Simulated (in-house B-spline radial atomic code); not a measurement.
# Lr³⁴⁺: binding energies from hole states

Aim: the cost of two holes at once in Lr³⁴⁺, against the sum of the two single holes.

Program: in-house B-spline radial atomic code version 1. Level of theory: Dirac-Hartree-Fock, average of configuration, Fermi nucleus, basis-set limit. These are calculated values, not measurements, unless marked.

**1. What is computed**

* element: lawrencium (Z = 103)
* charge: +34
* electrons: 69
* configuration: [Xe] 4f14 5d1
* Hamiltonian: Dirac-Coulomb
* nucleus: Fermi, rms radius 5.947 fm

The outer shells:

[Xe] 4f14 5d1
```
[Xe] core
4f [↑↓][↑↓][↑↓][↑↓][↑↓][↑↓][↑↓]
5d [↑ ][  ][  ][  ][  ]
```

The boxes draw the filling by Hund's rule, which heavy ions in jj coupling don't follow; these runs average over all states of the configuration.

Input settings:

```ini
Z = 103
electrons = 69.0
configuration = [Xe] 4f14 5d1
hamiltonian = dirac
method = hf
spin_polarised = False
nucleus = fermi
rms_radius = 5.946506266393366
mass_number = 266
atomic_mass = 266.119874
speed_of_light = 137.035999084
```

This reference run was done before. Its total energy is -37186.234834 hartree, and its levels are (the highest eight at most):

```tsv
orbital	occupation	energy (eV)	<r> (bohr)
4d5/2	6	-2164.46	0.3005
4f5/2	6	-1732.85	0.2798
4f7/2	8	-1709.61	0.2847
5s1/2	2	-1486.33	0.5088
5p1/2	2	-1385.58	0.5160
5p3/2	4	-1239.06	0.5736
5d3/2	0.4	-1099.42	0.5913
5d5/2	0.6	-1074.57	0.6068
```

Single holes known from earlier runs (ΔSCF): 1s 155169.4 eV, 2p1/2 30378.5 eV, 3d3/2 6282.33 eV, 3d5/2 5978.24 eV, 4p3/2 2573.19 eV, 4f5/2 1726.50 eV, 5s 1485.44 eV.

**2. The 2p1/2 and 3d3/2 holes**

In configurations, a minus sign after the shell means j = l − 1/2 and a plus sign j = l + 1/2; the count of electrons follows.

Changes to the settings of step 1:

```diff
@@ -1,4 +1,4 @@
 Z = 103
-electrons = 69.0
-configuration = [Xe] 4f14 5d1
+electrons = 67.0
+configuration = 1s2 2s2 2p-1 2p+4 3s2 3p6 3d-3 3d+6 4s2 4p6 4d10 4f14 5s2 5p6 5d1
 hamiltonian = dirac
```

Main fields of the result record, rounded:

```text
status: converged
scf [iteration, energy, orbital gradient]:
  - [1, -35516.6486109, 8.46]
  - [2, -35789.3544437, 3.84]
  - [3, -35826.7793374, 1.2]
  - [4, -35831.2035861, 0.378]
  - [5, -35831.6699928, 0.151]
  - [6, -35831.7400972, 0.00311]
  - [7, -35831.7401318, 0.000258]
  - [8, -35831.740132, 1.51e-05]
  - [9, -35831.740132, 2.06e-07]
energy [hartree]: {"total": -35831.740132, "kinetic": 46885.1881176, "nuclear": -92220.2511443, "coulomb": 9988.91668043, "exact_exchange": -485.593785787}
breit [hartree]: {"gaunt": 56.84482, "retardation": -5.963835, "frequency_dependence": -1.795459}
qed [hartree]: {"self_energy": 56.07885, "uehling": -16.89715, "wichmann_kroll": 1.004181}
recoil [hartree]: 0.04353344
total_with_corrections [hartree]: -35742.4252021
orbitals [hartree, bohr; first row names the columns]:
  - ["name", "occ", "eps", "<r>"]
  - ["1s1/2", 2.0, -5742.8818, 0.011421]
  - ["2s1/2", 2.0, -1177.52, 0.046819]
  - ["2p1/2", 1.0, -1146.274, 0.037318]
  - ["2p3/2", 4.0, -890.78493, 0.048867]
  - ["3s1/2", 2.0, -346.62735, 0.12192]
  - ["3p1/2", 2.0, -330.12474, 0.11348]
  - ["3p3/2", 4.0, -269.21285, 0.134]
  - ["3d3/2", 3.0, -244.77569, 0.11511]
  - ["3d5/2", 6.0, -233.3185, 0.12035]
  - ["4s1/2", 2.0, -126.71636, 0.25967]
  - ["4p1/2", 2.0, -118.97687, 0.25568]
  - ["4p3/2", 4.0, -101.36425, 0.29154]
  - ["4d3/2", 4.0, -89.165682, 0.28253]
  - ["4d5/2", 6.0, -86.089741, 0.29278]
  - ["4f5/2", 6.0, -70.008234, 0.27072]
  - ["4f7/2", 8.0, -69.167849, 0.275]
  - ["5s1/2", 2.0, -58.969982, 0.49656]
  - ["5p1/2", 2.0, -55.223582, 0.50223]
  - ["5p3/2", 4.0, -49.517852, 0.55715]
  - ["5d3/2", 0.4, -44.289112, 0.57093]
  - ["5d5/2", 0.6, -43.325473, 0.58535]
sum_r [bohr^k]: {"-1": 895.7282, "1": 16.1373, "2": 6.039268}
energy_minus_base [hartree]: 1354.4947
energy_minus_base_with_corrections [hartree]: 1347.88606
```

Run time: 0.99 s. Hardware: 1 thread, shared host.

energy_minus_base is the energy less that of the reference run.

Radial density 4πr²n(r) and radial functions P(r) = rR(r):

```tsv
r (bohr)	4πr²n	2p3/2	3d5/2	5d5/2
0.00114	49.91	0.0404	0.0001	0.0001
0.00170	75.81	0.0824	0.0004	0.0002
0.00252	107.8	0.1640	0.0014	0.0005
0.00373	140.9	0.3191	0.0041	0.0015
0.00554	163.9	0.6063	0.0122	0.0043
0.00822	163.1	1.1014	0.0351	0.0124
0.0122	142.0	1.8772	0.0971	0.0342
0.0181	135.4	2.9097	0.2522	0.0882
0.0268	168.0	3.9216	0.5969	0.2053
0.0398	182.8	4.3218	1.2502	0.4143
0.0590	156.1	3.5402	2.1724	0.6552
0.0875	189.6	1.8866	2.9095	0.6581
0.130	167.9	0.5372	2.6912	0.0500
0.192	137.8	0.0646	1.4970	-0.8422
0.285	136.9	0.0019	0.4069	-0.6606
0.423	53.95	-0.0001	0.0423	0.9042
0.628	21.15	0.0000	0.0012	1.5489
0.931	1.588	0.0000	0.0000	0.6063
1.38	0.006277	0.0000	0.0000	0.0522
2.05	3.675e-07	0.0000	0.0000	0.0005
```

On the record's full grid the radial density has clear maxima near r = 0.0067, 0.033, 0.11, 0.23 bohr.

X-ray form factor of the spherical density:

```tsv
sinθ/λ (1/Å)	f (electrons)
0	67.000
0.1	66.558
0.2	65.262
0.3	63.205
0.4	60.524
0.6	53.961
0.8	46.888
1	40.276
1.4	29.845
1.8	22.728
2.5	15.443
4	9.847
6	5.659
```

**3. The 3d5/2 and 5s holes**

Changes to the settings of step 2:

```diff
@@ -2,3 +2,3 @@
 electrons = 67.0
-configuration = 1s2 2s2 2p-1 2p+4 3s2 3p6 3d-3 3d+6 4s2 4p6 4d10 4f14 5s2 5p6 5d1
+configuration = 1s2 2s2 2p6 3s2 3p6 3d-4 3d+5 4s2 4p6 4d10 4f14 5s1 5p6 5d1
 hamiltonian = dirac
```

Main fields:

```text
status: converged
scf [iteration, energy, orbital gradient]:
  - [1, -36628.3274335, 9.07]
  - [2, -36872.7618155, 3.55]
  - [3, -36905.5652933, 1.12]
  - [4, -36909.4003958, 0.357]
  - [5, -36909.8007794, 0.135]
  - [6, -36909.8617201, 0.00319]
  - [7, -36909.8617525, 0.00015]
  - [8, -36909.8617526, 1.29e-05]
  - [9, -36909.8617526, 1.75e-07]
energy [hartree]: {"total": -36909.8617526, "kinetic": 48777.2654061, "nuclear": -95488.9068112, "coulomb": 10316.8955589, "exact_exchange": -515.11590633}
breit [hartree]: {"gaunt": 63.19264, "retardation": -6.507651, "frequency_dependence": -1.738488}
qed [hartree]: {"self_energy": 56.52722, "uehling": -17.07864, "wichmann_kroll": 1.0185}
recoil [hartree]: 0.04115685
total_with_corrections [hartree]: -36814.4070201
orbitals [hartree, bohr; first row names the columns]:
  - ["name", "occ", "eps", "<r>"]
  - ["1s1/2", 2.0, -5715.3117, 0.011431]
  - ["2s1/2", 2.0, -1163.5485, 0.047007]
  - ["2p1/2", 2.0, -1127.7986, 0.037375]
  - ["2p3/2", 4.0, -876.21597, 0.049156]
  - ["3s1/2", 2.0, -341.15763, 0.12281]
  - ["3p1/2", 2.0, -324.98715, 0.11449]
  - ["3p3/2", 4.0, -264.02753, 0.13527]
  - ["3d3/2", 4.0, -239.52273, 0.11586]
  - ["3d5/2", 5.0, -228.09498, 0.12233]
  - ["4s1/2", 2.0, -124.80466, 0.26227]
  - ["4p1/2", 2.0, -117.11255, 0.25822]
  - ["4p3/2", 4.0, -99.735639, 0.29461]
  - ["4d3/2", 4.0, -87.672274, 0.28642]
  - ["4d5/2", 6.0, -84.517642, 0.29625]
  - ["4f5/2", 6.0, -68.861061, 0.27437]
  - ["4f7/2", 8.0, -67.878494, 0.27951]
  - ["5s1/2", 1.0, -58.430833, 0.5006]
  - ["5p1/2", 2.0, -54.497263, 0.50724]
  - ["5p3/2", 4.0, -48.881406, 0.56333]
  - ["5d3/2", 0.4, -43.808644, 0.57714]
  - ["5d5/2", 0.6, -42.823963, 0.5922]
sum_r [bohr^k]: {"-1": 927.4652, "1": 15.85854, "2": 5.901669}
energy_minus_base [hartree]: 276.373082
energy_minus_base_with_corrections [hartree]: 275.904237
```

Run time: 0.9 s. Hardware: 1 thread, shared host.

**4. The 4f5/2 and 5s holes**

Changes to the settings of step 3:

```diff
@@ -2,3 +2,3 @@
 electrons = 67.0
-configuration = 1s2 2s2 2p6 3s2 3p6 3d-4 3d+5 4s2 4p6 4d10 4f14 5s1 5p6 5d1
+configuration = 1s2 2s2 2p6 3s2 3p6 3d10 4s2 4p6 4d10 4f-5 4f+8 5s1 5p6 5d1
 hamiltonian = dirac
```

Main fields:

```text
status: converged
scf [iteration, energy, orbital gradient]:
  - [1, -36813.1108202, 8.83]
  - [2, -37034.9870717, 3.08]
  - [3, -37062.5864239, 1.01]
  - [4, -37065.8532, 0.325]
  - [5, -37066.2064472, 0.116]
  - [6, -37066.2571529, 0.00238]
  - [7, -37066.2571704, 0.000135]
  - [8, -37066.2571705, 1.19e-05]
  - [9, -37066.2571705, 1.97e-07]
energy [hartree]: {"total": -37066.2571704, "kinetic": 48923.8412988, "nuclear": -95881.4360291, "coulomb": 10413.2602414, "exact_exchange": -521.922681573}
breit [hartree]: {"gaunt": 63.5892, "retardation": -6.570624, "frequency_dependence": -1.74386}
qed [hartree]: {"self_energy": 56.52192, "uehling": -17.07131, "wichmann_kroll": 1.018064}
recoil [hartree]: 0.04090006
total_with_corrections [hartree]: -36970.4728782
orbitals [hartree, bohr; first row names the columns]:
  - ["name", "occ", "eps", "<r>"]
  - ["1s1/2", 2.0, -5711.403, 0.011431]
  - ["2s1/2", 2.0, -1159.8419, 0.047024]
  - ["2p1/2", 2.0, -1123.9181, 0.037384]
  - ["2p3/2", 4.0, -872.65771, 0.049192]
  - ["3s1/2", 2.0, -339.1242, 0.12309]
  - ["3p1/2", 2.0, -322.6095, 0.1148]
  - ["3p3/2", 4.0, -262.36399, 0.13567]
  - ["3d3/2", 4.0, -237.01004, 0.11633]
  - ["3d5/2", 6.0, -225.87624, 0.12231]
  - ["4s1/2", 2.0, -124.2164, 0.26319]
  - ["4p1/2", 2.0, -116.414, 0.25932]
  - ["4p3/2", 4.0, -99.292655, 0.29574]
  - ["4d3/2", 4.0, -87.005092, 0.28815]
  - ["4d5/2", 6.0, -84.090432, 0.2982]
  - ["4f5/2", 5.0, -68.326481, 0.27674]
  - ["4f7/2", 8.0, -67.507922, 0.28139]
  - ["5s1/2", 1.0, -58.280028, 0.50182]
  - ["5p1/2", 2.0, -54.331457, 0.50873]
  - ["5p3/2", 4.0, -48.75635, 0.56474]
  - ["5d3/2", 0.4, -43.653483, 0.5792]
  - ["5d5/2", 0.6, -42.703244, 0.59395]
sum_r [bohr^k]: {"-1": 931.276, "1": 15.77697, "2": 5.881779}
energy_minus_base [hartree]: 119.977664
energy_minus_base_with_corrections [hartree]: 119.838379
```

It took 0.93 s on 1 thread, shared host.

**5. The 1s and 4p3/2 holes**

Changes to the settings of step 4:

```diff
@@ -2,3 +2,3 @@
 electrons = 67.0
-configuration = 1s2 2s2 2p6 3s2 3p6 3d10 4s2 4p6 4d10 4f-5 4f+8 5s1 5p6 5d1
+configuration = 1s1 2s2 2p6 3s2 3p6 3d10 4s2 4p-2 4p+3 4d10 4f14 5s2 5p6 5d1
 hamiltonian = dirac
```

Main fields:

```text
status: converged
scf [iteration, energy, orbital gradient]:
  - [1, -31092.3705472, 8.7]
  - [2, -31346.9001882, 3.72]
  - [3, -31381.117671, 1.15]
  - [4, -31385.1510893, 0.379]
  - [5, -31385.5789634, 0.141]
  - [6, -31385.6424078, 0.00316]
  - [7, -31385.6424381, 0.000205]
  - [8, -31385.6424382, 1.34e-05]
  - [9, -31385.6424382, 2.49e-07]
energy [hartree]: {"total": -31385.6424382, "kinetic": 40450.5628152, "nuclear": -81337.1547454, "coulomb": 9934.82180249, "exact_exchange": -433.872310448}
breit [hartree]: {"gaunt": 34.22572, "retardation": -4.474457, "frequency_dependence": -0.9490501}
qed [hartree]: {"self_energy": 36.32654, "uehling": -10.6555, "wichmann_kroll": 0.6346739}
recoil [hartree]: 0.03775603
total_with_corrections [hartree]: -31330.4967504
orbitals [hartree, bohr; first row names the columns]:
  - ["name", "occ", "eps", "<r>"]
  - ["1s1/2", 1.0, -5787.4731, 0.011413]
  - ["2s1/2", 2.0, -1180.217, 0.046615]
  - ["2p1/2", 2.0, -1151.5498, 0.036862]
  - ["2p3/2", 4.0, -890.88548, 0.048696]
  - ["3s1/2", 2.0, -345.47883, 0.12189]
  - ["3p1/2", 2.0, -330.46034, 0.11323]
  - ["3p3/2", 4.0, -267.75193, 0.13425]
  - ["3d3/2", 4.0, -242.47948, 0.11486]
  - ["3d5/2", 6.0, -230.69042, 0.12085]
  - ["4s1/2", 2.0, -126.08635, 0.26009]
  - ["4p1/2", 2.0, -118.82455, 0.25571]
  - ["4p3/2", 3.0, -100.98395, 0.29343]
  - ["4d3/2", 4.0, -88.667507, 0.28426]
  - ["4d5/2", 6.0, -85.33901, 0.29463]
  - ["4f5/2", 6.0, -69.42685, 0.27309]
  - ["4f7/2", 8.0, -68.469498, 0.27785]
  - ["5s1/2", 2.0, -58.878338, 0.49727]
  - ["5p1/2", 2.0, -55.239955, 0.5021]
  - ["5p3/2", 4.0, -49.401069, 0.55726]
  - ["5d3/2", 0.4, -44.171049, 0.57241]
  - ["5d5/2", 0.6, -43.156193, 0.58756]
sum_r [bohr^k]: {"-1": 789.9243, "1": 16.05229, "2": 6.006359}
energy_minus_base [hartree]: 5800.5924
energy_minus_base_with_corrections [hartree]: 5759.81451
```

Run time: 1.2 s. Hardware: 1 thread, shared host.

**6. The 1s and 1s holes**

Changes to the settings of step 5:

```diff
@@ -2,3 +2,3 @@
 electrons = 67.0
-configuration = 1s1 2s2 2p6 3s2 3p6 3d10 4s2 4p-2 4p+3 4d10 4f14 5s2 5p6 5d1
+configuration = 2s2 2p6 3s2 3p6 3d10 4s2 4p6 4d10 4f14 5s2 5p6 5d1
 hamiltonian = dirac
```

Main fields:

```text
status: converged
scf [iteration, energy, orbital gradient]:
  - [1, -25375.4319418, 8.47]
  - [2, -25657.816494, 3.31]
  - [3, -25698.2979624, 1.03]
  - [4, -25703.0222227, 0.354]
  - [5, -25703.5098135, 0.123]
  - [6, -25703.5853711, 0.00298]
  - [7, -25703.5853983, 0.000269]
  - [8, -25703.5853985, 1.68e-05]
  - [9, -25703.5853985, 2.6e-07]
energy [hartree]: {"total": -25703.5853985, "kinetic": 31906.2209612, "nuclear": -66837.6341059, "coulomb": 9663.86730787, "exact_exchange": -436.039561634}
breit [hartree]: {"gaunt": 22.22782, "retardation": -2.297598, "frequency_dependence": -0.1258563}
qed [hartree]: {"self_energy": 15.78658, "uehling": -4.09033, "wichmann_kroll": 0.2432172}
recoil [hartree]: 0.03512104
total_with_corrections [hartree]: -25671.8064428
orbitals [hartree, bohr; first row names the columns]:
  - ["name", "occ", "eps", "<r>"]
  - ["2s1/2", 2.0, -1199.2984, 0.046257]
  - ["2p1/2", 2.0, -1178.0005, 0.036361]
  - ["2p3/2", 4.0, -907.95497, 0.048217]
  - ["3s1/2", 2.0, -351.04434, 0.12075]
  - ["3p1/2", 2.0, -337.47127, 0.11175]
  - ["3p3/2", 4.0, -272.4805, 0.13268]
  - ["3d3/2", 4.0, -247.01747, 0.11345]
  - ["3d5/2", 6.0, -234.71685, 0.1195]
  - ["4s1/2", 2.0, -127.76883, 0.2578]
  - ["4p1/2", 2.0, -120.66073, 0.25264]
  - ["4p3/2", 4.0, -102.13915, 0.2895]
  - ["4d3/2", 4.0, -89.669986, 0.28124]
  - ["4d5/2", 6.0, -86.325433, 0.29172]
  - ["4f5/2", 6.0, -69.905492, 0.27046]
  - ["4f7/2", 8.0, -68.945274, 0.27533]
  - ["5s1/2", 2.0, -59.301206, 0.49381]
  - ["5p1/2", 2.0, -55.73845, 0.49764]
  - ["5p3/2", 4.0, -49.768759, 0.55425]
  - ["5d3/2", 0.4, -44.441579, 0.56863]
  - ["5d5/2", 0.6, -43.402448, 0.58401]
sum_r [bohr^k]: {"-1": 649.0034, "1": 16.18186, "2": 5.998404}
energy_minus_base [hartree]: 11482.6494
energy_minus_base_with_corrections [hartree]: 11418.5048
```

Run time: 0.88 s. Hardware: 1 thread, shared host.

**7. Binding energies**

| two holes | ΔSCF (eV) | less the two single holes (eV) |
| --- | --- | --- |
| 2p1/2 and 3d3/2 | 36857.7 | 196.90 |
| 3d5/2 and 5s | 7520.49 | 56.81 |
| 4f5/2 and 5s | 3264.76 | 52.82 |
| 1s and 4p3/2 | 157842.2 | 99.58 |
| 1s and 1s | 312458.8 | 2120.02 |

Two holes cost more than the sum of each, because the second electron leaves a more charged ion. The excess runs from 52.8 eV (4f5/2 and 5s) to 2120.0 eV (1s and 1s); it tends to be largest where both holes are compact. Two partly filled shells share a symmetry and can mix in the average, which may lower the energy, in these hole states: 2p1/2 and 3d3/2; 3d5/2 and 5s; 3d3/2; 3d5/2. Values are for the free ion, measured from the vacuum level.
